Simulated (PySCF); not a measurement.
# BTe⁻ at other levels of theory, part 2 of 3

PySCF 2.14.0; each run moves one setting of the base script, with the edits that it forces. The steps go on from the part before.

### 3 Geometry optimisation

Run 1 changes step after the SCF: none → optimize.

File input.py:

```python
from pyscf import gto, dft
from pyscf.geomopt.geometric_solver import optimize

mol = gto.M(
    atom='B 0 0 0; Te 0 0 2.235',
    basis='sto-3g',
    charge=-1,
    spin=0,
    verbose=4,
)
mf = dft.RKS(mol, xc='revpbe')
mf.kernel()
g = mf.nuc_grad_method()
g.grid_response = True
mol_eq = optimize(g.as_scanner(), maxsteps=30)
print('optimised geometry (angstrom)')
print(mol_eq.tostring('raw'))
print('orbital energies (hartree):', mf.mo_energy[..., max(0, mol.nelec[1]-3):mol.nelec[0]+3].round(4))
```

Run with:

```console
$ OMP_NUM_THREADS=1 python input.py
```

Standard output:

```text
[... 52 set-up lines left out, the same as in an earlier log ...]
init E= -6553.67267214288
  HOMO = -0.347231895933777  LUMO = -0.199002003285564  gap/eV = 4.03354
cycle= 1 E= -6573.03337615302  delta_E= -19.4  |g|= 0.455  |ddm|= 2.06
  HOMO = 0.161367335622726  LUMO = 0.309854516149336  gap/eV = 4.04054
cycle= 2 E= -6569.24601132273  delta_E= 3.79  |g|= 2.09  |ddm|= 4.85
  HOMO = 0.207249095509228  LUMO = 0.336600680199294  gap/eV = 3.51984
cycle= 3 E= -6573.22218856411  delta_E= -3.98  |g|= 0.0774  |ddm|= 4.14
  HOMO = 0.207991462477515  LUMO = 0.32414790326219  gap/eV = 3.16078
cycle= 4 E= -6573.22265293479  delta_E= -0.000464  |g|= 0.0741  |ddm|= 0.169
  HOMO = 0.205657548087376  LUMO = 0.32300601817107  gap/eV = 3.19321
cycle= 5 E= -6573.22335025372  delta_E= -0.000697  |g|= 0.066  |ddm|= 0.0339
  HOMO = 0.201819551872892  LUMO = 0.31806217439315  gap/eV = 3.16312
cycle= 6 E= -6573.22544767293  delta_E= -0.0021  |g|= 0.0274  |ddm|= 0.0826
  HOMO = 0.199346708118311  LUMO = 0.314817599766281  gap/eV = 3.14212
cycle= 7 E= -6573.2258614042  delta_E= -0.000414  |g|= 0.00349  |ddm|= 0.0627
  HOMO = 0.199654930004209  LUMO = 0.315191669502062  gap/eV = 3.14391
cycle= 8 E= -6573.22586809205  delta_E= -6.69e-06  |g|= 3.92e-05  |ddm|= 0.00699
  HOMO = 0.199657683164052  LUMO = 0.315195557021113  gap/eV = 3.14395
cycle= 9 E= -6573.22586809289  delta_E= -8.44e-10  |g|= 9.3e-07  |ddm|= 7.99e-05
  HOMO = 0.199657392910126  LUMO = 0.315195161319148  gap/eV = 3.14394
Extra cycle  E= -6573.22586809288  delta_E= 1.09e-11  |g|= 3.27e-06  |ddm|= 8.32e-06
converged SCF energy = -6573.22586809288
Create scanner for <class 'pyscf.grad.rks.Gradients'>
Create scanner for <class 'pyscf.dft.rks.RKS'>
input.py

Current date and time:

#|     Arguments passed to driver run_optimizer():      |#
logIni                    <dir>
maxiter                   30
----------------------------------------------------------
Custom engine selected.
Bonds will be generated from interatomic distances less than 1.20 times sum of covalent radii
6 internal coordinates being used (instead of 6 Cartesians)
Internal coordinate system (atoms numbered from 1):
Distance 1-2
Translation-X 1-2
Translation-Y 1-2
Translation-Z 1-2
Rotation-A 1-2
Rotation-B 1-2
Rotation-C 1-2
> ===== Optimization Info: ====
> Job type: Energy minimization
> Maximum number of optimization cycles: 30
> Initial / maximum trust radius (Angstrom): 0.100 / 0.300
> Convergence Criteria:
> Will converge when all 5 criteria are reached:
>  |Delta-E| < 1.00e-06
>  RMS-Grad  < 3.00e-04
>  Max-Grad  < 4.50e-04
>  RMS-Disp  < 1.20e-03
>  Max-Disp  < 1.80e-03
> === End Optimization Info ===

Geometry optimization cycle 1
Cartesian coordinates (Angstrom)
 Atom        New coordinates             dX        dY        dZ
   B   0.000000   0.000000   0.000000    0.000000  0.000000  0.000000
  Te   0.000000   0.000000   2.235000    0.000000  0.000000  0.000000

WARN: Mole.unit (angstrom) is changed to Bohr

New geometry
   1 B      0.000000000000   0.000000000000   0.000000000000 AA    0.000000000000   0.000000000000   0.000000000000 Bohr
   2 Te     0.000000000000   0.000000000000   2.235000000000 AA    0.000000000000   0.000000000000   4.223537888403 Bohr

******** <class 'pyscf.scf.hf.RKS_Scanner'> ********
method = RKS_Scanner
initial guess = minao
damping factor = 0
level_shift factor = 0
DIIS = <class 'pyscf.scf.diis.CDIIS'>
diis_start_cycle = 1
diis_space = 8
diis_damp = 0
SCF conv_tol = 1e-09
SCF conv_tol_grad = None
SCF max_cycles = 50
direct_scf = True
direct_scf_tol = 1e-13
XC library pyscf.dft.libxc version 7.0.0
    S. Lehtola, C. Steigemann, M. J.T. Oliveira, and M. A.L. Marques.,  SoftwareX 7, 1–5 (2018)
XC functionals = revpbe
    Y. Zhang and W. Yang.,  Phys. Rev. Lett. 80, 890 (1998)
    J. P. Perdew, K. Burke, and M. Ernzerhof.,  Phys. Rev. Lett. 77, 3865 (1996)
    J. P. Perdew, K. Burke, and M. Ernzerhof.,  Phys. Rev. Lett. 78, 1396 (1997)
radial grids:
    Treutler-Ahlrichs [JCP 102, 346 (1995); DOI:10.1063/1.469408] (M4) radial grids

becke partition: Becke, JCP 88, 2547 (1988); DOI:10.1063/1.454033
pruning grids: <function nwchem_prune>
grids dens level: 3
symmetrized grids: False
atomic radii adjust function: <function treutler_atomic_radii_adjust>
small_rho_cutoff = 0
Set gradient conv threshold to 3.16228e-05
tot grids = 36008
init E= -6573.22586809288
  HOMO = 0.199658441024349  LUMO = 0.315196537777627  gap/eV = 3.14395
cycle= 1 E= -6573.22586809282  delta_E= 6e-11  |g|= 1.14e-05  |ddm|= 2.92e-05
  HOMO = 0.199654760104693  LUMO = 0.315191719050827  gap/eV = 3.14392
Extra cycle  E= -6573.22586809201  delta_E= 8.11e-10  |g|= 4.01e-05  |ddm|= 0.000102
converged SCF energy = -6573.22586809201

******** <class 'pyscf.grad.rhf.Gradients_Scanner'> for <class 'pyscf.scf.hf.RKS_Scanner'> ********
unit = Eh/Bohr
grid_response = True
--------------- RKS_Scanner gradients ---------------
         x                y                z
0 B    -0.0000000000     0.0000000000    -0.0418812803
1 Te     0.0000000000    -0.0000000000     0.0418812803
----------------------------------------------
cycle 1: E = -6573.22586809  dE = -6573.23  norm(grad) = 0.0592291
Step    0 : Gradient = 4.188e-02/4.188e-02 (rms/max) Energy = -6573.2258680920
Hessian Eigenvalues: 5.00000e-02 5.00000e-02 5.00000e-02 ... 5.00000e-02 5.00000e-02 8.79460e-02

Geometry optimization cycle 2
Cartesian coordinates (Angstrom)
 Atom        New coordinates             dX        dY        dZ
   B   0.000000  -0.000000   0.100000    0.000000 -0.000000  0.100000
  Te  -0.000000   0.000000   2.135000   -0.000000  0.000000 -0.100000
New geometry
   1 B      0.000000000000  -0.000000000003   0.100000000003 AA    0.000000000001  -0.000000000006   0.188972612462 Bohr
   2 Te    -0.000000000000   0.000000000003   2.134999999997 AA   -0.000000000001   0.000000000006   4.034565275940 Bohr

******** <class 'pyscf.scf.hf.RKS_Scanner'> ********
method = RKS_Scanner
initial guess = minao
damping factor = 0
level_shift factor = 0
DIIS = <class 'pyscf.scf.diis.CDIIS'>
diis_start_cycle = 1
diis_space = 8
diis_damp = 0
SCF conv_tol = 1e-09
SCF conv_tol_grad = None
SCF max_cycles = 50
direct_scf = True
direct_scf_tol = 1e-13
XC library pyscf.dft.libxc version 7.0.0
    S. Lehtola, C. Steigemann, M. J.T. Oliveira, and M. A.L. Marques.,  SoftwareX 7, 1–5 (2018)
XC functionals = revpbe
    Y. Zhang and W. Yang.,  Phys. Rev. Lett. 80, 890 (1998)
    J. P. Perdew, K. Burke, and M. Ernzerhof.,  Phys. Rev. Lett. 77, 3865 (1996)
    J. P. Perdew, K. Burke, and M. Ernzerhof.,  Phys. Rev. Lett. 78, 1396 (1997)
radial grids:
    Treutler-Ahlrichs [JCP 102, 346 (1995); DOI:10.1063/1.469408] (M4) radial grids

becke partition: Becke, JCP 88, 2547 (1988); DOI:10.1063/1.454033
pruning grids: <function nwchem_prune>
grids dens level: 3
symmetrized grids: False
atomic radii adjust function: <function treutler_atomic_radii_adjust>
small_rho_cutoff = 0
Set gradient conv threshold to 3.16228e-05
tot grids = 36008
init E= -6573.25289788407
  HOMO = 0.248311069760187  LUMO = 0.373277651989999  gap/eV = 3.40051
cycle= 1 E= -6573.22655748379  delta_E= 0.0263  |g|= 0.0969  |ddm|=  0.4
  HOMO = 0.259477834210004  LUMO = 0.369999639040407  gap/eV = 3.00745
cycle= 2 E= -6573.20862662004  delta_E= 0.0179  |g|= 0.197  |ddm|=  0.7
  HOMO = 0.228619547651492  LUMO = 0.339901628162205  gap/eV = 3.02814
cycle= 3 E= -6573.23158965793  delta_E= -0.023  |g|= 0.0171  |ddm|= 0.481
  HOMO = 0.228812985559216  LUMO = 0.341977753678076  gap/eV = 3.07937
cycle= 4 E= -6573.2317327131  delta_E= -0.000143  |g|= 0.00381  |ddm|= 0.0307
  HOMO = 0.229252523534421  LUMO = 0.342331892979814  gap/eV = 3.07705
cycle= 5 E= -6573.23174023602  delta_E= -7.52e-06  |g|= 0.00018  |ddm|= 0.00749
  HOMO = 0.229263911784369  LUMO = 0.342349692358465  gap/eV = 3.07722
cycle= 6 E= -6573.2317402528  delta_E= -1.68e-08  |g|= 9.6e-06  |ddm|= 0.000325
  HOMO = 0.22926490900745  LUMO = 0.342350788585718  gap/eV = 3.07722
cycle= 7 E= -6573.23174025285  delta_E= -4.82e-11  |g|= 9.51e-08  |ddm|= 1.9e-05
  HOMO = 0.229264875347839  LUMO = 0.342350752648614  gap/eV = 3.07722
Extra cycle  E= -6573.23174025285  delta_E=    0  |g|= 2.62e-07  |ddm|= 6.99e-07
converged SCF energy = -6573.23174025285

******** <class 'pyscf.grad.rhf.Gradients_Scanner'> for <class 'pyscf.scf.hf.RKS_Scanner'> ********
unit = Eh/Bohr
grid_response = True
--------------- RKS_Scanner gradients ---------------
         x                y                z
0 B     0.0000000000    -0.0000000000     0.0173029477
1 Te    -0.0000000000     0.0000000000    -0.0173029477
----------------------------------------------
cycle 2: E = -6573.23174025  dE = -0.00587216  norm(grad) = 0.0244701
Step    1 : Displace = 1.000e-01/1.000e-01 (rms/max) Trust = 1.000e-01 (=) Grad = 1.730e-02/1.730e-02 (rms/max) E (change) = -6573.2317402529 (-5.872e-03) Quality = 0.615
Hessian Eigenvalues: 5.00000e-02 5.00000e-02 5.00000e-02 ... 5.00000e-02 5.00000e-02 1.56595e-01

Geometry optimization cycle 3
Cartesian coordinates (Angstrom)
 Atom        New coordinates             dX        dY        dZ
   B  -0.000000  -0.000000   0.070764   -0.000000  0.000000 -0.029236
  Te   0.000000   0.000000   2.164236    0.000000 -0.000000  0.029236
New geometry
   1 B     -0.000000000000  -0.000000000000   0.070764258796 AA   -0.000000000000  -0.000000000001   0.133725068533 Bohr
   2 Te     0.000000000000   0.000000000000   2.164235741204 AA    0.000000000000   0.000000000001   4.089812819871 Bohr

******** <class 'pyscf.scf.hf.RKS_Scanner'> ********
method = RKS_Scanner
initial guess = minao
damping factor = 0
level_shift factor = 0
DIIS = <class 'pyscf.scf.diis.CDIIS'>
diis_start_cycle = 1
diis_space = 8
diis_damp = 0
SCF conv_tol = 1e-09
SCF conv_tol_grad = None
SCF max_cycles = 50
direct_scf = True
direct_scf_tol = 1e-13
XC library pyscf.dft.libxc version 7.0.0
    S. Lehtola, C. Steigemann, M. J.T. Oliveira, and M. A.L. Marques.,  SoftwareX 7, 1–5 (2018)
XC functionals = revpbe
    Y. Zhang and W. Yang.,  Phys. Rev. Lett. 80, 890 (1998)
    J. P. Perdew, K. Burke, and M. Ernzerhof.,  Phys. Rev. Lett. 77, 3865 (1996)
    J. P. Perdew, K. Burke, and M. Ernzerhof.,  Phys. Rev. Lett. 78, 1396 (1997)
radial grids:
    Treutler-Ahlrichs [JCP 102, 346 (1995); DOI:10.1063/1.469408] (M4) radial grids

becke partition: Becke, JCP 88, 2547 (1988); DOI:10.1063/1.454033
pruning grids: <function nwchem_prune>
grids dens level: 3
symmetrized grids: False
atomic radii adjust function: <function treutler_atomic_radii_adjust>
small_rho_cutoff = 0
Set gradient conv threshold to 3.16228e-05
tot grids = 36008
init E= -6573.22802352879
  HOMO = 0.216387458520802  LUMO = 0.327852060613187  gap/eV = 3.03311
cycle= 1 E= -6573.23164202494  delta_E= -0.00362  |g|= 0.037  |ddm|= 0.139
  HOMO = 0.208729804640664  LUMO = 0.323884219950554  gap/eV = 3.13351
cycle= 2 E= -6573.22535936042  delta_E= 0.00628  |g|= 0.12  |ddm|= 0.313
  HOMO = 0.218964350376207  LUMO = 0.334377386747147  gap/eV = 3.14055
cycle= 3 E= -6573.23242089086  delta_E= -0.00706  |g|= 0.00295  |ddm|= 0.219
  HOMO = 0.219592364231133  LUMO = 0.334148593815641  gap/eV = 3.11723
cycle= 4 E= -6573.23242708381  delta_E= -6.19e-06  |g|= 0.00048  |ddm|= 0.0124
  HOMO = 0.219626528002982  LUMO = 0.33419629072871  gap/eV = 3.11760
cycle= 5 E= -6573.23242720467  delta_E= -1.21e-07  |g|= 8.99e-07  |ddm|= 0.00092
  HOMO = 0.219626364153064  LUMO = 0.334196347139838  gap/eV = 3.11761
cycle= 6 E= -6573.23242720468  delta_E= -7.28e-12  |g|= 2.13e-07  |ddm|= 3.2e-06
  HOMO = 0.219626283502892  LUMO = 0.334196259149545  gap/eV = 3.11761
Extra cycle  E= -6573.23242720468  delta_E= 9.09e-13  |g|= 6.26e-07  |ddm|= 1.65e-06
converged SCF energy = -6573.23242720468

******** <class 'pyscf.grad.rhf.Gradients_Scanner'> for <class 'pyscf.scf.hf.RKS_Scanner'> ********
unit = Eh/Bohr
grid_response = True
--------------- RKS_Scanner gradients ---------------
         x                y                z
0 B     0.0000000000    -0.0000000000    -0.0041838319
1 Te    -0.0000000000     0.0000000000     0.0041838319
----------------------------------------------
cycle 3: E = -6573.2324272  dE = -0.000686952  norm(grad) = 0.00591683
Step    2 : Displace = 2.924e-02/2.924e-02 (rms/max) Trust = 1.000e-01 (=) Grad = 4.184e-03/4.184e-03 (rms/max) E (change) = -6573.2324272047 (-6.870e-04) Quality = 0.719
Hessian Eigenvalues: 5.00000e-02 5.00000e-02 5.00000e-02 ... 5.00000e-02 5.00000e-02 1.94459e-01

Geometry optimization cycle 4
Cartesian coordinates (Angstrom)
 Atom        New coordinates             dX        dY        dZ
   B  -0.000000   0.000000   0.076457   -0.000000  0.000000  0.005693
  Te   0.000000  -0.000000   2.158543    0.000000 -0.000000 -0.005693
New geometry
   1 B     -0.000000000001   0.000000000006   0.076456941899 AA   -0.000000000002   0.000000000011   0.144482680511 Bohr
   2 Te     0.000000000001  -0.000000000006   2.158543058101 AA    0.000000000002  -0.000000000011   4.079055207892 Bohr

******** <class 'pyscf.scf.hf.RKS_Scanner'> ********
method = RKS_Scanner
initial guess = minao
damping factor = 0
level_shift factor = 0
DIIS = <class 'pyscf.scf.diis.CDIIS'>
diis_start_cycle = 1
diis_space = 8
diis_damp = 0
SCF conv_tol = 1e-09
SCF conv_tol_grad = None
SCF max_cycles = 50
direct_scf = True
direct_scf_tol = 1e-13
XC library pyscf.dft.libxc version 7.0.0
    S. Lehtola, C. Steigemann, M. J.T. Oliveira, and M. A.L. Marques.,  SoftwareX 7, 1–5 (2018)
XC functionals = revpbe
    Y. Zhang and W. Yang.,  Phys. Rev. Lett. 80, 890 (1998)
    J. P. Perdew, K. Burke, and M. Ernzerhof.,  Phys. Rev. Lett. 77, 3865 (1996)
    J. P. Perdew, K. Burke, and M. Ernzerhof.,  Phys. Rev. Lett. 78, 1396 (1997)
radial grids:
    Treutler-Ahlrichs [JCP 102, 346 (1995); DOI:10.1063/1.469408] (M4) radial grids

becke partition: Becke, JCP 88, 2547 (1988); DOI:10.1063/1.454033
pruning grids: <function nwchem_prune>
grids dens level: 3
symmetrized grids: False
atomic radii adjust function: <function treutler_atomic_radii_adjust>
small_rho_cutoff = 0
Set gradient conv threshold to 3.16228e-05
tot grids = 36008
init E= -6573.23342870691
  HOMO = 0.222232668173377  LUMO = 0.337186694443225  gap/eV = 3.12806
cycle= 1 E= -6573.23245023252  delta_E= 0.000978  |g|= 0.00673  |ddm|= 0.0257
  HOMO = 0.223469191612323  LUMO = 0.337687509410999  gap/eV = 3.10804
cycle= 2 E= -6573.23229450754  delta_E= 0.000156  |g|= 0.0184  |ddm|= 0.0537
  HOMO = 0.221496643188257  LUMO = 0.335679719686142  gap/eV = 3.10708
cycle= 3 E= -6573.23247567074  delta_E= -0.000181  |g|= 0.000497  |ddm|= 0.0376
  HOMO = 0.221442182209623  LUMO = 0.335771271045674  gap/eV = 3.11105
cycle= 4 E= -6573.23247583552  delta_E= -1.65e-07  |g|= 2.22e-05  |ddm|= 0.00189
  HOMO = 0.221445252011606  LUMO = 0.33577363824876  gap/eV = 3.11103
cycle= 5 E= -6573.23247583578  delta_E= -2.59e-10  |g|= 1.95e-06  |ddm|= 4.63e-05
  HOMO = 0.2214459609602  LUMO = 0.335774437890218  gap/eV = 3.11104
Extra cycle  E= -6573.23247583576  delta_E= 1.64e-11  |g|= 5.61e-06  |ddm|= 1.47e-05
converged SCF energy = -6573.23247583576

******** <class 'pyscf.grad.rhf.Gradients_Scanner'> for <class 'pyscf.scf.hf.RKS_Scanner'> ********
unit = Eh/Bohr
grid_response = True
--------------- RKS_Scanner gradients ---------------
         x                y                z
0 B    -0.0000000000     0.0000000000    -0.0003129688
1 Te     0.0000000000    -0.0000000000     0.0003129688
----------------------------------------------
cycle 4: E = -6573.23247584  dE = -4.86311e-05  norm(grad) = 0.000442605
Step    3 : Displace = 5.693e-03/5.693e-03 (rms/max) Trust = 1.000e-01 (=) Grad = 3.130e-04/3.130e-04 (rms/max) E (change) = -6573.2324758358 (-4.863e-05) Quality = 1.080
Hessian Eigenvalues: 5.00000e-02 5.00000e-02 5.00000e-02 ... 5.00000e-02 5.00000e-02 1.79913e-01

Geometry optimization cycle 5
Cartesian coordinates (Angstrom)
 Atom        New coordinates             dX        dY        dZ
   B  -0.000000  -0.000000   0.076917    0.000000 -0.000000  0.000460
  Te   0.000000   0.000000   2.158083   -0.000000  0.000000 -0.000460
New geometry
   1 B     -0.000000000000  -0.000000000001   0.076917209297 AA   -0.000000000000  -0.000000000002   0.145352459837 Bohr
   2 Te     0.000000000000   0.000000000001   2.158082790704 AA    0.000000000000   0.000000000002   4.078185428568 Bohr

******** <class 'pyscf.scf.hf.RKS_Scanner'> ********
method = RKS_Scanner
initial guess = minao
damping factor = 0
level_shift factor = 0
DIIS = <class 'pyscf.scf.diis.CDIIS'>
diis_start_cycle = 1
diis_space = 8
diis_damp = 0
SCF conv_tol = 1e-09
SCF conv_tol_grad = None
SCF max_cycles = 50
direct_scf = True
direct_scf_tol = 1e-13
XC library pyscf.dft.libxc version 7.0.0
    S. Lehtola, C. Steigemann, M. J.T. Oliveira, and M. A.L. Marques.,  SoftwareX 7, 1–5 (2018)
XC functionals = revpbe
    Y. Zhang and W. Yang.,  Phys. Rev. Lett. 80, 890 (1998)
    J. P. Perdew, K. Burke, and M. Ernzerhof.,  Phys. Rev. Lett. 77, 3865 (1996)
    J. P. Perdew, K. Burke, and M. Ernzerhof.,  Phys. Rev. Lett. 78, 1396 (1997)
radial grids:
    Treutler-Ahlrichs [JCP 102, 346 (1995); DOI:10.1063/1.469408] (M4) radial grids

becke partition: Becke, JCP 88, 2547 (1988); DOI:10.1063/1.454033
pruning grids: <function nwchem_prune>
grids dens level: 3
symmetrized grids: False
atomic radii adjust function: <function treutler_atomic_radii_adjust>
small_rho_cutoff = 0
Set gradient conv threshold to 3.16228e-05
tot grids = 36008
init E= -6573.23255285673
  HOMO = 0.221652847619791  LUMO = 0.336011280348517  gap/eV = 3.11185
cycle= 1 E= -6573.23247592218  delta_E= 7.69e-05  |g|= 0.000567  |ddm|= 0.00212
  HOMO = 0.221764426689287  LUMO = 0.336063260329739  gap/eV = 3.11023
cycle= 2 E= -6573.23247477041  delta_E= 1.15e-06  |g|= 0.00159  |ddm|= 0.00455
  HOMO = 0.221598776768832  LUMO = 0.33589472390711  gap/eV = 3.11015
cycle= 3 E= -6573.23247610295  delta_E= -1.33e-06  |g|= 3.62e-05  |ddm|= 0.00319
  HOMO = 0.221593625955586  LUMO = 0.335901576698896  gap/eV = 3.11048
cycle= 4 E= -6573.23247610389  delta_E= -9.4e-10  |g|= 4.06e-07  |ddm|= 0.000155
  HOMO = 0.221593835814043  LUMO = 0.335901707250121  gap/eV = 3.11048
Extra cycle  E= -6573.23247610389  delta_E= 1.82e-12  |g|= 7.42e-07  |ddm|= 2.79e-06
converged SCF energy = -6573.23247610389

******** <class 'pyscf.grad.rhf.Gradients_Scanner'> for <class 'pyscf.scf.hf.RKS_Scanner'> ********
unit = Eh/Bohr
grid_response = True
--------------- RKS_Scanner gradients ---------------
         x                y                z
0 B    -0.0000000000     0.0000000000     0.0000055844
1 Te     0.0000000000    -0.0000000000    -0.0000055844
----------------------------------------------
cycle 5: E = -6573.2324761  dE = -2.68129e-07  norm(grad) = 7.89748e-06
Step    4 : Displace = 4.603e-04/4.603e-04 (rms/max) Trust = 1.414e-01 (+) Grad = 5.584e-06/5.584e-06 (rms/max) E (change) = -6573.2324761039 (-2.681e-07) Quality = 0.985
Hessian Eigenvalues: 5.00000e-02 5.00000e-02 5.00000e-02 ... 5.00000e-02 5.00000e-02 1.79913e-01
Converged! =D

    #| If this code has benefited your research, please support us by citing: |#
    #| Wang, L.-P.; Song, C.C. (2016) "Geometry optimization made simple with |#
    #| translation and rotation coordinates", J. Chem, Phys. 144, 214108.     |#
    #|                                     |#
optimised geometry (angstrom)
B          -0.00000000       -0.00000000        0.07691721
Te          0.00000000        0.00000000        2.15808279
orbital energies (hartree): [0.1628 0.1628 0.1997 0.3152 0.3152 0.5034]
```

Wall time 8.8 s (1 thread of Arm Neoverse V1, shared host); peak memory 0.23 GiB.

Result: at the starting geometry E(SCF) = -6573.225868 Eh (no change), 9 cycles, optimised bond 2.081 Å in 5 steps; the optimisation lowers the energy by 0.180 eV.

Relaxation path:

| step | energy from step 1 (hartree) |
| --- | --- |
| 1 | 0.000000 |
| 2 | -0.005872 |
| 3 | -0.006559 |
| 4 | -0.006608 |
| 5 | -0.006608 |

The bond:

| bond | before (Å) | after (Å) | change (Å) |
| --- | --- | --- | --- |
| B1–Te2 | 2.235 | 2.081 | -0.154 |

(Part 2 of 3 ends here.)
